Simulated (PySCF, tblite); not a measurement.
# 1,2,3,5-tetrafluorobenzene (F-1,3) (C6H2F4): geometry, infrared bands, NMR shifts, spin-spin couplings and electronic excitations

Aim: predict the infrared bands, NMR shifts, spin-spin couplings and electronic excitations of 1,2,3,5-tetrafluorobenzene (F-1,3) (C6H2F4) (`Fc1cc(F)c(F)c(F)c1`).

Computed with tblite 0.8.0 and PySCF 2.14.0, with density-fitted response routines of our own, on a single molecule in the gas phase. Atoms are numbered from 0 throughout.

**1. Starting geometry**

12 atoms, charge 0, multiplicity 1; geometry from: GFN2-xTB.

Bonds of the start (Å): F0–C1 1.34, C1–C2 1.38, C2–C3 1.38, C3–F4 1.34, C3–C5 1.39, C5–F6 1.34, C5–C7 1.39, C7–F8 1.34, C7–C9 1.38, C9–C1 1.38, C2–H10 1.08, C9–H11 1.08.

**2. Infrared spectrum with GFN2-xTB**

What the job is given:

```
{"job": {"kind": "ir", "xc": "GFN2-xTB", "basis": "xTB"}, "charge": 0, "multiplicity": 1}
F     -0.605660     2.657313     0.032192
C     -0.307938     1.353388     0.015333
C      1.022048     0.970696     0.019995
C      1.315660    -0.381260     0.001820
F      2.592047    -0.773385     0.007325
C      0.304813    -1.338358    -0.021308
F      0.601251    -2.641249    -0.040594
C     -1.020722    -0.912781    -0.023220
F     -2.001560    -1.818593    -0.043233
C     -1.341112     0.432892    -0.004972
H      1.813472     1.701694     0.036676
H     -2.371100     0.748957    -0.006041
```

**Question.** This job is followed by: PBE0-D3(BJ)/def2-SVP geometry optimisation, gas phase; GIAO PBE0/pcSseg-1 NMR shielding, non-relativistic, gas phase; B3LYP/pcJ-1 indirect spin-spin coupling, non-relativistic, gas phase; TDDFT CAM-B3LYP/def2-SVPD, vertical, gas phase, core orbitals frozen in the response; GIAO wB97X-D/pcSseg-1 NMR shielding, non-relativistic, gas phase. Predict these results of the whole session: strongest single infrared mode (GFN2-xTB); zero-point energy (GFN2-xTB); point group; rotational constants (main isotopes); 13C shifts against TMS (PBE0/pcSseg-1, means over atoms taken as alike); 1H shifts against TMS (PBE0/pcSseg-1, means over atoms taken as alike); 19F shifts against CFCl3 (PBE0/pcSseg-1, means over atoms taken as alike); largest coupling of the table (B3LYP/pcJ-1); lowest singlet (CAM-B3LYP/def2-SVPD); brightest single state of those computed; lowest triplet; vertical ionisation energy (ΔSCF); range of the shift of F6.

As calculated:

| quantity | value |
| --- | --- |
| strongest single infrared mode (GFN2-xTB) | 1489 cm⁻¹, 331 km/mol |
| zero-point energy (GFN2-xTB) | 40.9 kcal/mol |
| point group | C2v |
| rotational constants (main isotopes) | 1.76, 1.25, 0.73 GHz |
| 13C shifts against TMS (PBE0/pcSseg-1, means over atoms taken as alike) | 164.0, 159.6, 144.2, 105.1 ppm |
| 1H shifts against TMS (PBE0/pcSseg-1, means over atoms taken as alike) | 6.76 ppm |
| 19F shifts against CFCl3 (PBE0/pcSseg-1, means over atoms taken as alike) | -112.3, -132.6, -175.3 ppm |
| measured, and computed on the same scale | F4 δ -132.1, -132.6; F6 δ -166.3, -175.3; F0 δ -114.2, -112.3 ppm |
| largest coupling of the table (B3LYP/pcJ-1) | 1J(C,F) C3–F4, -319.3 Hz |
| lowest singlet (CAM-B3LYP/def2-SVPD) | 5.39 eV (230 nm), f = 0.013 |
| brightest single state of those computed | state 6, 7.17 eV, f = 0.588 |
| lowest triplet | 4.08 eV |
| vertical ionisation energy (ΔSCF) | 9.76 eV |
| range of the shift of F6 | -175.3 to -171.3 ppm |

In words: No mode is imaginary among the 30: a minimum at this level. The strongest single mode, at 1489 cm⁻¹, has its largest shares on C5, C3 and C7 (the list is cut at 3 atoms). GFN2-xTB is a fitted tight-binding method: band positions and strengths are rough. Its intensities can rank the bands wrongly. The optimisation took 7 steps and gained 0.027 eV; among the close pairs (by a distance rule), C5–F6 changed most, from 1.336 to 1.322 Å. Vibration, temperature and solvent are missing from the calculation, and it holds one conformer, so part of the miss against the measured shifts is not the functional's. Of the pairs tabulated at B3LYP/pcJ-1, C3–F4 (mean over like pairs) couples most strongly (-319.3 Hz; Fermi contact -310.5 Hz). Density functionals describe couplings to fluorine poorly, F–F couplings above all, so those rows are rough. The first singlet state (HOMO→LUMO 0.67, HOMO−1→LUMO+1 0.32) lies at 5.39 eV and is weak; of the 10 states computed, the strongest absorption comes from state 6 at 7.17 eV. The lowest triplet lies 1.32 eV below the lowest singlet (triplets in Tamm-Dancoff, singlets in full TDDFT). ΔSCF puts the ionisation energy at 9.76 eV, 0.84 eV above −ε(HOMO). Across the 2 runs the shift of F6 moves most, between -175.3 (PBE0/pcSseg-1) and -171.3 ppm (wB97X-D/pcSseg-1).

**Sources of the measured values.**

G. Saielli, R. Bini, A. Bagno, Computational 19F NMR. 2. Organic compounds, RSC Adv. 2014, ESI (exp. from Berger-Braun-Kalinowski 1994 and Everett 1995) reports: 19F shift of F4, F8 against CFCl3 (phase not stated) -132.1 ppm; 19F shift of F6 against CFCl3 (phase not stated) -166.3 ppm; 19F shift of F0 against CFCl3 (phase not stated) -114.2 ppm.

Wall time of the runs with 12 atoms in the input, where recorded: PBE0/pcSseg-1 NMR shielding, 23 s; wB97X-D/pcSseg-1 NMR shielding, 27 s; B3LYP/pcJ-1 indirect spin-spin coupling, 77 s; PBE0-D3(BJ)/def2-SVP geometry optimisation, 81 s; TDDFT CAM-B3LYP/def2-SVPD, 2.2 min. They ran on one thread (processor not recorded). Each time covers all that its run computed.
